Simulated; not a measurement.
# CSO: vibrations against volume, part 3 of 4

The task, for CSO: follow the modes with volume.

DFT PBEsol, scalar-relativistic, plane waves, PAW. Earlier steps stand in the parts before.

**4. The cell at 1.02 of its volume**

input.yaml

```yaml
crystal:
  lattice:
    - [3.2712585728, 1.8886620176, 2.0074509564]
    - [-3.2712585728, 1.8886620176, 2.0074509564]
    - [0.0, -3.7773240351, 2.0074509564]
  atoms:
    - { symbol: C, position: [0.7988311834, 0.7988311834, 0.7988311834] }
    - { symbol: S, position: [0.5376002386, 0.5376002386, 0.5376002386] }
    - { symbol: O, position: [0.993768578, 0.993768578, 0.993768578] }
basis:
  ecutwfc: 420
kpoints:
  mp_grid: { grid: [6, 6, 6] }
hamiltonian:
  xc: pbesol
scf:
  occupations: { method: fixed }
output:
  forces: true
  stress: true
  eigenvalues: true
relax:
  adjacent_minimum: "off"
  f_tol: 0.001
  max_steps: 60
  cell: { stress_tol: 0.01, fix: [volume] }
```

Started as:

```bash
$ dft run input.yaml --threads 4 --pin off --max-ram 10240MiB --backend cpu --events-out ev --progress --plain --runs-dir out
```

Standard output:

```text
Warning: RAYON_NUM_THREADS=4 ignored (pool sized by the plan → 4); use --threads N
Engine: dft, aarch64-unknown-linux-gnu
Pseudopotentials: kind: paw
Pseudopotential: C, paw, valence charge 4, recommended cutoff 420 eV (normal), C.paw
Pseudopotential: S, paw, valence charge 6, recommended cutoff 420 eV (normal), S.paw
Pseudopotential: O, paw, valence charge 6, recommended cutoff 420 eV (normal), O.paw
Functional definition: PBEsol
  exchange = pbesol_x
  correlation = pbesol_c
Crystal: 3 atoms, lattice volume = 74.416 Å³
Basis set: ecut = 420 eV, 1441 PW (Γ), exchange–correlation on 60×60×60 points (8 copies of the dense FFT grid, shifted against one another)
Bands: 12, of which v1, the nominal top of the filled ones, is band 8 counted from 1 (7 counted from 0)
Symmetry: 6 space group operations
Space group: R3m (ITA 160), of the structure as read, at distance tolerance 4.2e-5 Å
k-points: 32 of 216 (time reversal used)
Non-local potential: C, projectors of the file, l = 0: 2, l = 1: 2, l = 2: 1
Non-local potential: S, projectors of the file, l = 0: 2, l = 1: 2, l = 2: 2
Non-local potential: O, projectors of the file, l = 0: 2, l = 1: 2, l = 2: 1
PAW form: soft (Blöchl's): semilocal exchange-correlation on the pseudo side does not see the compensation charge
PAW frozen core: C, regenerated for the run's functional, and the local potential with it (the file was generated under x = pbe(κ = 0.804, μ = 0.2195149727645171), c = pbe(β = 0.06672455060314922))
PAW frozen core: S, regenerated for the run's functional, and the local potential with it (the file was generated under x = pbe(κ = 0.804, μ = 0.2195149727645171), c = pbe(β = 0.06672455060314922))
PAW frozen core: O, regenerated for the run's functional, and the local potential with it (the file was generated under x = pbe(κ = 0.804, μ = 0.2195149727645171), c = pbe(β = 0.06672455060314922))
PAW one-centre angular grid: C, 110 points (default); XC on 64 Gauss nodes
PAW one-centre angular grid: S, 110 points (default); XC on 64 Gauss nodes
PAW one-centre angular grid: O, 110 points (default); XC on 64 Gauss nodes
Initial density: superposition of atomic densities (neutral atoms: chi_scale 0, normalization atom), corrected by the library's trained network
Initial wavefunctions: pseudopotential atomic-orbital guess
Functional: x = pbesol(κ = 0.804, μ = 0.12345679012345678), c = pbesol(β = 0.046)
SCF iter   1: F=—  HF=-1691.284817 eV  |F-HF|=—  |Δ(HF+E_count)|=         —  Δρ=6.65e-3  dr2=4.27e-2  ethr=1.77e-3  ⟨swp⟩=5.0  Hψ=2240  notcnv=0  defer=64
preconditioner: auto → none  [insulator: Δε(μ)=4.870 eV  Ē_g=11.261 eV  n_scr=12 (ndim 8)  ℏωp=16.1 eV  f_vac=0.193  ε∞_Penn≈3.0]
SCF iter   2: F=—  HF=-1691.285382 eV  |F-HF|=—  |Δ(HF+E_count)|=   5.65e-4  Δρ=5.80e-3  dr2=4.19e-2  ethr=2.67e-4  ⟨swp⟩=2.2  Hψ=902  notcnv=0  defer=64
SCF iter   3: F=—  HF=-1691.276595 eV  |F-HF|=—  |Δ(HF+E_count)|=   8.79e-3  Δρ=1.18e-3  dr2=7.04e-4  ethr=2.62e-4  ⟨swp⟩=3.0  Hψ=634  notcnv=0  defer=64
SCF iter   4: F=—  HF=-1691.277339 eV  |F-HF|=—  |Δ(HF+E_count)|=   7.44e-4  Δρ=5.40e-4  dr2=2.28e-4  ethr=4.40e-6  ⟨swp⟩=2.0  Hψ=704  notcnv=0  defer=64
SCF iter   5: F=—  HF=-1691.277468 eV  |F-HF|=—  |Δ(HF+E_count)|=   1.29e-4  Δρ=1.80e-4  dr2=1.42e-5  ethr=1.43e-6  ⟨swp⟩=2.0  Hψ=641  notcnv=0  defer=64
SCF iter   6: F=—  HF=-1691.277549 eV  |F-HF|=—  |Δ(HF+E_count)|=   8.17e-5  Δρ=4.35e-5  dr2=8.49e-7  ethr=8.86e-8  ⟨swp⟩=2.0  Hψ=568  notcnv=0  defer=59
SCF iter   7: F=-1691.277555 eV  HF=-1691.277554 eV  |F-HF|=1.69e-7  |Δ(HF+E_count)|=   5.15e-6  Δρ=9.09e-6  dr2=3.53e-8  ethr=6.25e-10  ⟨swp⟩=8.2  Hψ=2330  notcnv=0
SCF 1 converged in 7 iterations: F = -1691.277555 eV  dr2 = 3.53e-8
relax step   1: F+E_penalty+E_count = -1691.27755462 eV  Δ(F+E_penalty+E_count) = +0.000e0 eV  max|allowed force component| = 7.751e-1 eV/Å  Δτ_max = 0.0000 Å  P = -1.269 GPa  Ω = 74.416 Å³  fix = [volume]  reactions: volume -1.269 GPa  (7 SCF iters, dr2 threshold 1.00e-7 eV, accepted)
Initial density: handed on by an earlier stage of this run
Initial wavefunctions: those handed on with the density
iter 1 solved again at ethr=8.79e-6 eV; its pass at ethr=3.10e-3 eV (dr2=1.41e-3 eV) is discarded
SCF iter   1: F=—  HF=-1691.283083 eV  |F-HF|=—  |Δ(HF+E_count)|=         —  Δρ=1.55e-3  dr2=1.52e-3  ethr=8.79e-6  ⟨swp⟩=2.0  Hψ=2150  notcnv=0  defer=64
preconditioner: auto → none  [insulator: Δε(μ)=4.860 eV  Ē_g=11.349 eV  n_scr=12 (ndim 8)  ℏωp=16.1 eV  f_vac=0.179  ε∞_Penn≈3.0]
SCF iter   2: F=—  HF=-1691.282798 eV  |F-HF|=—  |Δ(HF+E_count)|=   2.86e-4  Δρ=7.80e-4  dr2=7.47e-4  ethr=8.79e-6  ⟨swp⟩=2.0  Hψ=656  notcnv=0  defer=64
SCF iter   3: F=—  HF=-1691.282654 eV  |F-HF|=—  |Δ(HF+E_count)|=   1.44e-4  Δρ=4.21e-4  dr2=8.82e-5  ethr=4.67e-6  ⟨swp⟩=2.5  Hψ=613  notcnv=0  defer=64
SCF iter   4: F=—  HF=-1691.282667 eV  |F-HF|=—  |Δ(HF+E_count)|=   1.32e-5  Δρ=1.72e-4  dr2=1.49e-5  ethr=5.51e-7  ⟨swp⟩=2.7  Hψ=663  notcnv=0  defer=8
SCF iter   5: F=—  HF=-1691.282665 eV  |F-HF|=—  |Δ(HF+E_count)|=   1.83e-6  Δρ=5.83e-5  dr2=9.01e-7  ethr=9.33e-8  ⟨swp⟩=2.8  Hψ=634  notcnv=0  defer=10
SCF iter   6: F=-1691.282665 eV  HF=-1691.282665 eV  |F-HF|=3.40e-8  |Δ(HF+E_count)|=   3.78e-7  Δρ=1.27e-5  dr2=3.56e-8  ethr=1.87e-9  ⟨swp⟩=7.7  Hψ=2158  notcnv=0
SCF 2 converged in 6 iterations: F = -1691.282665 eV  dr2 = 3.56e-8
relax step   2: F+E_penalty+E_count = -1691.28266537 eV  Δ(F+E_penalty+E_count) = -5.111e-3 eV  max|allowed force component| = 2.272e-1 eV/Å  Δτ_max = 0.0071 Å  P = -0.381 GPa  Ω = 74.416 Å³  energy of the carried Pulay correction = +6.859e-16 eV  fix = [volume]  reactions: volume -0.381 GPa  (6 SCF iters, dr2 threshold 3.00e-7 eV, accepted)
iter 1 solved again at ethr=3.33e-6 eV; its pass at ethr=3.10e-3 eV (dr2=5.32e-4 eV) is discarded
SCF iter   1: F=—  HF=-1691.283366 eV  |F-HF|=—  |Δ(HF+E_count)|=         —  Δρ=7.83e-4  dr2=5.39e-4  ethr=3.33e-6  ⟨swp⟩=2.0  Hψ=2090  notcnv=0  defer=64
preconditioner: auto → none  [insulator: Δε(μ)=4.884 eV  Ē_g=11.370 eV  n_scr=12 (ndim 8)  ℏωp=16.1 eV  f_vac=0.181  ε∞_Penn≈3.0]
SCF iter   2: F=—  HF=-1691.283305 eV  |F-HF|=—  |Δ(HF+E_count)|=   6.12e-5  Δρ=5.06e-4  dr2=3.42e-4  ethr=3.33e-6  ⟨swp⟩=2.3  Hψ=645  notcnv=0  defer=64
SCF iter   3: F=—  HF=-1691.283229 eV  |F-HF|=—  |Δ(HF+E_count)|=   7.56e-5  Δρ=1.82e-4  dr2=1.20e-5  ethr=2.14e-6  ⟨swp⟩=2.8  Hψ=639  notcnv=0  defer=37
SCF iter   4: F=—  HF=-1691.283252 eV  |F-HF|=—  |Δ(HF+E_count)|=   2.25e-5  Δρ=9.40e-5  dr2=4.47e-6  ethr=7.51e-8  ⟨swp⟩=2.6  Hψ=651  notcnv=0
SCF iter   5: F=-1691.283251 eV  HF=-1691.283251 eV  |F-HF|=1.69e-8  |Δ(HF+E_count)|=   6.81e-7  Δρ=2.82e-5  dr2=2.01e-7  ethr=1.87e-9  ⟨swp⟩=6.2  Hψ=2365  notcnv=0
SCF 3 converged in 5 iterations: F = -1691.283251 eV  dr2 = 2.01e-7
relax step   3: F+E_penalty+E_count = -1691.28325110 eV  Δ(F+E_penalty+E_count) = -5.857e-4 eV  max|allowed force component| = 5.321e-2 eV/Å  Δτ_max = 0.0041 Å  P = -0.042 GPa  Ω = 74.416 Å³  energy of the carried Pulay correction = -8.069e-17 eV  fix = [volume]  reactions: volume -0.042 GPa  (5 SCF iters, dr2 threshold 3.00e-7 eV, accepted)
[... from here on, the SCF cycles and remarks between the steps are left out ...]
relax step   4: F+E_penalty+E_count = -1691.28326396 eV  Δ(F+E_penalty+E_count) = -1.286e-5 eV  max|allowed force component| = 3.141e-3 eV/Å  Δτ_max = 0.0006 Å  P = -0.037 GPa  Ω = 74.416 Å³  energy of the carried Pulay correction = -8.069e-17 eV  fix = [volume]  reactions: volume -0.037 GPa  (5 SCF iters, dr2 threshold 1.77e-7 eV, accepted)
relax step   5: F+E_penalty+E_count = -1691.28326445 eV  Δ(F+E_penalty+E_count) = -4.954e-7 eV  max|allowed force component| = 9.448e-4 eV/Å  Δτ_max = 0.0002 Å  P = -0.038 GPa  Ω = 74.416 Å³  energy of the carried Pulay correction = -2.017e-17 eV  fix = [volume]  reactions: volume -0.038 GPa  (5 SCF iters, dr2 threshold 6.17e-10 eV, accepted)
relax step   6: F+E_penalty+E_count = -1691.28326490 eV  Δ(F+E_penalty+E_count) = -4.481e-7 eV  max|allowed force component| = 2.732e-3 eV/Å  Δτ_max = 0.0004 Å  P = -0.040 GPa  Ω = 74.416 Å³  fix = [volume]  reactions: volume -0.040 GPa  (8 SCF iters, accepted)
relax step   7: F+E_penalty+E_count = -1691.28326496 eV  Δ(F+E_penalty+E_count) = -5.260e-8 eV  max|allowed force component| = 4.683e-5 eV/Å  Δτ_max = 0.0001 Å  P = -0.039 GPa  Ω = 74.416 Å³  energy of the carried Pulay correction = -8.069e-17 eV  fix = [volume]  reactions: volume -0.039 GPa  (4 SCF iters, dr2 threshold 4.66e-10 eV, accepted)
relax step   8: F+E_penalty+E_count = -1691.28321358 eV  Δ(F+E_penalty+E_count) = +5.138e-5 eV  max|allowed force component| = 4.417e-5 eV/Å  Δτ_max = 0.0000 Å  P = -0.039 GPa  Ω = 74.416 Å³  fix = [volume]  reactions: volume -0.039 GPa  stress off target by 4.33e-2 GPa on what of the cell is left free  SCF on the basis re-selected at this cell (its energy is not comparable with the rows above)  (7 SCF iters)
relax step   9: F+E_penalty+E_count = -1691.28313291 eV  Δ(F+E_penalty+E_count) = +8.067e-5 eV  max|allowed force component| = 3.368e-4 eV/Å  Δτ_max = 0.0061 Å  P = -0.033 GPa  Ω = 74.416 Å³  energy of the carried Pulay correction = -1.463e-4 eV  fix = [volume]  reactions: volume -0.033 GPa  (7 SCF iters, dr2 threshold 4.68e-9 eV, accepted)
relax step  10: F+E_penalty+E_count = -1691.28329997 eV  Δ(F+E_penalty+E_count) = -1.671e-4 eV  max|allowed force component| = 3.157e-4 eV/Å  Δτ_max = 0.0000 Å  P = -0.031 GPa  Ω = 74.416 Å³  fix = [volume]  reactions: volume -0.031 GPa  stress off target by 1.32e-2 GPa on what of the cell is left free  SCF on the basis re-selected at this cell (its energy is not comparable with the rows above)  (8 SCF iters)
relax step  11: F+E_penalty+E_count = -1691.28325707 eV  Δ(F+E_penalty+E_count) = +4.290e-5 eV  max|allowed force component| = 6.296e-4 eV/Å  Δτ_max = 0.0020 Å  P = -0.028 GPa  Ω = 74.416 Å³  energy of the carried Pulay correction = -4.967e-5 eV  fix = [volume]  reactions: volume -0.028 GPa  (6 SCF iters, dr2 threshold 4.33e-10 eV, accepted)
iter 1 solved again at ethr=1.12e-6 eV; its pass at ethr=3.10e-3 eV (dr2=1.79e-4 eV) is discarded
SCF iter   1: F=—  HF=-1691.283253 eV  |F-HF|=—  |Δ(HF+E_count)|=         —  Δρ=1.77e-5  dr2=1.16e-8  ethr=1.12e-6  ⟨swp⟩=3.2  Hψ=3365  notcnv=0  defer=64
eigensolver tolerance schedule: the retry pair's looser diagonalisation over-reported the residual by 15405.07 of it (diagonalisation noise at an unbounded share of the residual, at the tolerance the schedule requests for it); recorded, not acted on — ethr = c·dr2/N_el stays at c = 1.0e-1
preconditioner: auto → none  [insulator: Δε(μ)=4.888 eV  Ē_g=11.369 eV  n_scr=12 (ndim 8)  ℏωp=16.1 eV  f_vac=0.183  ε∞_Penn≈3.0]
SCF iter   2: F=—  HF=-1691.283288 eV  |F-HF|=—  |Δ(HF+E_count)|=   3.49e-5  Δρ=9.02e-6  dr2=6.28e-9  ethr=7.26e-11  ⟨swp⟩=3.5  Hψ=848  notcnv=0  defer=63
SCF iter   3: F=—  HF=-1691.283291 eV  |F-HF|=—  |Δ(HF+E_count)|=   2.17e-6  Δρ=4.77e-6  dr2=3.40e-9  ethr=3.93e-11  ⟨swp⟩=2.0  Hψ=576  notcnv=0  defer=63
SCF iter   4: F=—  HF=-1691.283291 eV  |F-HF|=—  |Δ(HF+E_count)|=   6.72e-7  Δρ=1.65e-6  dr2=3.17e-10  ethr=2.13e-11  ⟨swp⟩=2.0  Hψ=553  notcnv=0  defer=63
SCF iter   5: F=—  HF=-1691.283291 eV  |F-HF|=—  |Δ(HF+E_count)|=   9.03e-8  Δρ=3.85e-7  dr2=6.58e-11  ethr=1.98e-12  ⟨swp⟩=2.0  Hψ=640  notcnv=0  defer=63
SCF iter   6: F=—  HF=-1691.283291 eV  |F-HF|=—  |Δ(HF+E_count)|=   2.06e-9  Δρ=1.30e-7  dr2=7.48e-12  ethr=1.00e-12  ⟨swp⟩=1.0  Hψ=384  notcnv=0  defer=63
SCF iter   7: F=-1691.283291 eV  HF=-1691.283291 eV  |F-HF|=3.64e-12  |Δ(HF+E_count)|=  1.41e-10  Δρ=2.41e-8  dr2=1.64e-13  ethr=1.00e-12  ⟨swp⟩=8.9  Hψ=2581  notcnv=0
SCF 12 converged in 7 iterations: F = -1691.283291 eV  dr2 = 1.64e-13
relax step  12: F+E_penalty+E_count = -1691.28329132 eV  Δ(F+E_penalty+E_count) = -3.425e-5 eV  max|allowed force component| = 7.442e-4 eV/Å  Δτ_max = 0.0000 Å  P = -0.028 GPa  Ω = 74.416 Å³  fix = [volume]  reactions: volume -0.028 GPa  stress off target by 1.64e-3 GPa on what of the cell is left free  SCF on the basis re-selected at this cell (its energy is not comparable with the rows above)  (7 SCF iters)
basis re-selected at this cell: Δ(F+E_penalty+E_count) = -3.425e-5 eV, ΔP = +0.000 GPa vs the last step (what re-selecting the basis moved, of the pressure what is left beyond the Pulay correction that the steps carried, after the strain that the cell walked since its last selection, with what the two solves' SCF thresholds leave and, on support functions, any second-order correction that the steps lacked; it is no measure of the basis error at this ecutwfc). This SCF's stress stands 1.64e-3 GPa from its target on what of the cell is left free (relax.cell.stress_tol is 1.00e-2 GPa) and its largest allowed force component is 7.44e-4 eV/Å (relax.f_tol is 1.00e-3 eV/Å): within both
SCF converged after 7 iterations
Free energy (F): -1691.283291 eV
Harris-Foulkes:  -1691.283291 eV  (|F-HF|=3.64e-12)
Internal energy: -1691.283291 eV  (E = F + TS)
E sigma→0 (E₀):  -1691.283291 eV
Fermi energy:    -1.611146 eV
--- Per-component energies (eV) ---
  E_band       = -134.874140
  E_kinetic    = 364.492426
  E_local      = -1031.923798  (includes V_loc(G=0)·N_el)
  E_nonlocal   = 106.208733
  E_hartree    = 353.709944
  E_xc         = -211.818273
  E_vxc        = -233.404002  (∫ρ·V_xc dr)
  E_paw        = -832.038936  (= ΣΔE_a)
  E_vpaw       = -47.669826  (= ΣTr[D̂ρ^β])
  E_aug_tail   = 0.002440  (compensation charges beyond the density's cutoff)
  E_ewald      = -440.034166
  E_core_change = 0.118338  (= ΣΔE_core)
  E_smearing   = -0.000000  (= −TS)
  E_closure    = 0.000000  (closes the sum)
  Σ components = -1691.283291   (vs F -1691.283291, Δ=0.00e0)
--- Forces (eV/Å), atoms counted from 1 ---
  atom   1  C      0.00000000    -0.00000000    -0.00044323
  atom   2  S      0.00000000    -0.00000000    -0.00030083
  atom   3  O      0.00000000     0.00000000     0.00074423
  max |Σ_I F_I| component: 1.70e-7 eV/Å
--- Stress (GPa, compression-positive) ---
       -0.026894       0.000000       0.000000
        0.000000      -0.026894      -0.000000
        0.000000      -0.000000      -0.029361
  P = ⅓ Tr σ = -0.0277 GPa (-0.277 kbar)
--- Band table (eV; the first three rows and the last of 32) ---
  k-point 0: bands = ["-22.8429", "-14.9461", "-8.0930", "-5.8685", "-5.8685", "-5.6497", "-1.7438", "-1.7438", "3.3133", "3.3133", "3.9748", "6.9095"]
  k-point 1: bands = ["-22.8406", "-14.9438", "-8.0090", "-5.9652", "-5.8719", "-5.7474", "-1.8341", "-1.7112", "3.3509", "3.4144", "4.4493", "6.8952"]
  k-point 2: bands = ["-22.8362", "-14.9393", "-7.8039", "-6.2386", "-5.8920", "-5.8788", "-2.0005", "-1.6449", "3.4262", "3.7229", "5.4902", "6.8734"]
  k-point 31: bands = ["-22.8215", "-14.8605", "-7.7520", "-6.2009", "-6.2009", "-6.1612", "-2.1406", "-2.1406", "4.1008", "4.1008", "5.9300", "7.9548"]
--- Relaxed structure (9 steps of the walk, 9 accepted, 3 SCFs on fresh bases) ---
  F+E_penalty+E_count = -1691.28329132 eV   max|allowed force component| = 7.442e-4 eV/Å   (the final SCF, on the basis selected at the relaxed cell)
  cell:  # Å, volume = 74.4158 Å³
    - [3.2775602583844865, 1.8923002974801053, 1.9997390227690182]
    - [-3.2775602583844865, 1.8923002974801053, 1.9997390227690182]
    - [-8.176432811261964e-33, -3.784600594910403, 1.9997390228161502]
  atoms:
    - { symbol: C, position: [0.7987733886176146, 0.7987733886176146, 0.7987733886176147] }
    - { symbol: S, position: [0.5382529282408232, 0.5382529282408232, 0.5382529282408234] }
    - { symbol: O, position: [0.9931736831415615, 0.9931736831415615, 0.9931736831415616] }
```

Wall time 22 s (4 threads of Arm Neoverse N1, shared host); peak memory 0.38 GiB.

The steps of the relaxation:

| step | energy from step 1 (eV/cell) | largest force component (eV/Å) | pressure (GPa) | volume (Å³) |
| --- | --- | --- | --- | --- |
| 1 | 0.0000 | 0.7751 | -1.27 | 74.42 |
| 2 | -0.0051 | 0.2272 | -0.38 | 74.42 |
| 3 | -0.0057 | 0.0532 | -0.04 | 74.42 |
| 4 | -0.0057 | 0.0031 | -0.04 | 74.42 |
| 5 | -0.0057 | 0.0009 | -0.04 | 74.42 |
| 6 | -0.0057 | 0.0027 | -0.04 | 74.42 |
| 7 | -0.0057 | 0.0000 | -0.04 | 74.42 |
| 8 | -0.0057 | 0.0000 | -0.04 | 74.42 |
| 9 | -0.0056 | 0.0003 | -0.03 | 74.42 |
| 10 | -0.0057 | 0.0003 | -0.03 | 74.42 |
| 11 | -0.0057 | 0.0006 | -0.03 | 74.42 |
| 12 | -0.0057 | 0.0007 | -0.03 | 74.42 |

Step 1 is the start. Steps 8, 10, 12 each repeat the geometry before them on a plane-wave basis chosen anew, so the energy can jump there without any move.

Lengths and angles in the start's conventional setting:

|  | before | after | change |
| --- | --- | --- | --- |
| a (Å) | 6.543 | 6.555 | +0.2 % |
| b (Å) | 6.543 | 6.555 | +0.2 % |
| c (Å) | 6.022 | 5.999 | -0.4 % |
| volume (Å³/atom) | 24.81 | 24.81 | 0.0 % |
| shortest distance (Å) | 1.174 | 1.166 | -0.7 % |
| space group (0.01 Å) | R3m | R3m | same |

Forces and stress were held to the start's 6 operations: a distortion of lower symmetry was not tested.

(Continued in part 4 of 4.)
